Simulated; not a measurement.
# Ga4C: a trial structure relaxed

The task: take a trial cell of Ga4C to zero force and stress.

Method: DFT PBE, scalar-relativistic, plane waves, PAW.

2 further runs of the same task are left out: 1 that didn't finish, 1 set aside as unsound or not needed. Runs told in other sessions of the task aren't counted.

**1. The starting structure**

It takes space group Cmmm (No. 65, orthorhombic). The conventional cell has a = 7.089 Å, b = 7.541 Å, c = 3.154 Å, α = 90.00°, β = 90.00°, γ = 90.00°. Around Ga (site symmetry 2mm) lie 1 C at 1.98 Å. Ga (site symmetry m2m) has 2 C at 2.09 Å in its first shell of neighbours. Around C (site symmetry mmm) lie 6 Ga at 1.98 to 2.09 Å.

Structure file:

```
Ga C
1.0
     3.54463   -3.77071    0.00000
     3.54463    3.77071    0.00000
     0.00000    0.00000    3.15387
Ga C
4 1
Direct
  0.27967 0.27967 0.00000
  0.18155 0.81845 0.50000
  0.81845 0.18155 0.50000
  0.72033 0.72033 0.00000
  0.00000 0.00000 0.00000
```

Recipe of the guess: species swapped into a database cell of OsCl4 (Cmmm, No. 65), with C on the Os sites and Ga on the Cl sites. The dimensions are guesses.

**2. A first look at the guess**

The input, input.yaml:

```yaml
crystal:
  lattice:
    - [3.54462938, -3.77071474, 0.0]
    - [3.54462938, 3.77071474, 0.0]
    - [0.0, 0.0, 3.15387054]
  atoms:
    - { symbol: Ga, position: [0.27966765, 0.27966765, 0.0] }
    - { symbol: Ga, position: [0.18154614, 0.81845386, 0.5] }
    - { symbol: Ga, position: [0.81845386, 0.18154614, 0.5] }
    - { symbol: Ga, position: [0.72033235, 0.72033235, 0.0] }
    - { symbol: C, position: [0.0, 0.0, 0.0] }
basis:
  ecutwfc: 420
kpoints:
  mp_grid: { grid: [4, 4, 6] }
hamiltonian:
  xc: pbe
scf:
  occupations: { method: gaussian, width: 0.1 }
  lower_state_search: "off"
output:
  forces: true
  stress: true
  eigenvalues: true
```

The run is started by

```console
$ dft run input.yaml --threads 1 --pin off --max-ram 2560MiB --backend cpu --events-out ev --progress --plain --runs-dir out
```

Standard output (excerpt; [...] marks lines left out):

```text
[...]
SCF converged after 8 iterations
Free energy (F): -15379.762033 eV
[...]
E sigma→0 (E₀):  -15379.757446 eV
Entropy (-TS):   -0.009174 eV (-1.835 meV/atom)
Fermi energy:    9.483760 eV
[...]
--- Forces (eV/Å), atoms counted from 1 ---
  atom   1  Ga     2.55282705     0.00000000     0.00000000
  atom   2  Ga     0.00000000    -2.40951767     0.00000000
  atom   3  Ga     0.00000000     2.40951767     0.00000000
  atom   4  Ga    -2.55282705     0.00000000     0.00000000
  atom   5  C      0.00000000     0.00000000     0.00000000
[...]
--- Stress (GPa, compression-positive) ---
       13.113675       0.000000       0.000000
        0.000000       2.689250       0.000000
        0.000000       0.000000       6.678135
  P = ⅓ Tr σ = 7.4937 GPa (74.937 kbar)
--- Band table (eV; the first three rows and the last of 28) ---
[...]
```

It took 9.2 s on 1 thread of Arm Neoverse N1, shared host; peak memory 0.35 GiB.

From the probe: pressure 7.5 GPa, largest force 2.55 eV/Å, gap on this mesh none (metal). A cheap, loose relaxation comes first.

**3. Spin check on a coarse mesh**

Edit input.yaml of step 2 so:

```diff
@@ -10,3 +10,3 @@
     - { symbol: Ga, position: [0.72033235, 0.72033235, 0.0] }
-    - { symbol: C, position: [0.0, 0.0, 0.0] }
+    - { symbol: C, position: [0.0, 0.0, 0.0], spin: 1.0 }
 basis:
@@ -24 +24,4 @@
   eigenvalues: true
+  populations: true
+magnetization:
+  spin_polarized: true
```

The run is started by

```console
$ dft run input.yaml --threads 1 --pin off --max-ram 2560MiB --backend cpu --events-out ev --progress --plain --runs-dir out
```

Standard output (excerpt; [...] marks lines left out):

```text
[...]
SCF converged after 16 iterations
Magnetization: -0.0000 μB (28.0000 up, 28.0000 down)
Absolute magnetization: 0.0000 μB (∫|ρ↑−ρ↓|, with the PAW one-centre terms)
Spin contamination: 0.0000 ħ² per cell (⟨S²⟩ above its minimum at these occupations)
[...]
        0.000000       2.689240       0.000000
        0.000000       0.000000       6.678030
  P = ⅓ Tr σ = 7.4937 GPa (74.937 kbar)
--- Band table (eV; the first three rows and the last of 56) ---
[...]
--- Löwdin populations: 5 sites ---
  site symbol       q [e]    m [muB]
     0     Ga     12.8405    -0.0000
     1     Ga     12.7253     0.0000
     2     Ga     12.7253     0.0000
     3     Ga     12.8405    -0.0000
     4      C      4.7465    -0.0000
  spilling = 0.002177 (of n_electrons = 56.000000)
```

Wall time 36 s (1 thread of Arm Neoverse N1, shared host); peak memory 0.41 GiB.

By site:

```
atom  Löwdin electrons
 Ga1             12.84
 Ga2             12.73
 Ga3             12.73
 Ga4             12.84
  C5              4.75
```

The same cell is solved with trial moments on C. The largest site moment that stays is 0.00 μB and the cell's total 0.00 μB. The workflow keeps spin only above 0.25 μB on a site, so the next run goes without spin.

(Continued in part 2 of 3.)
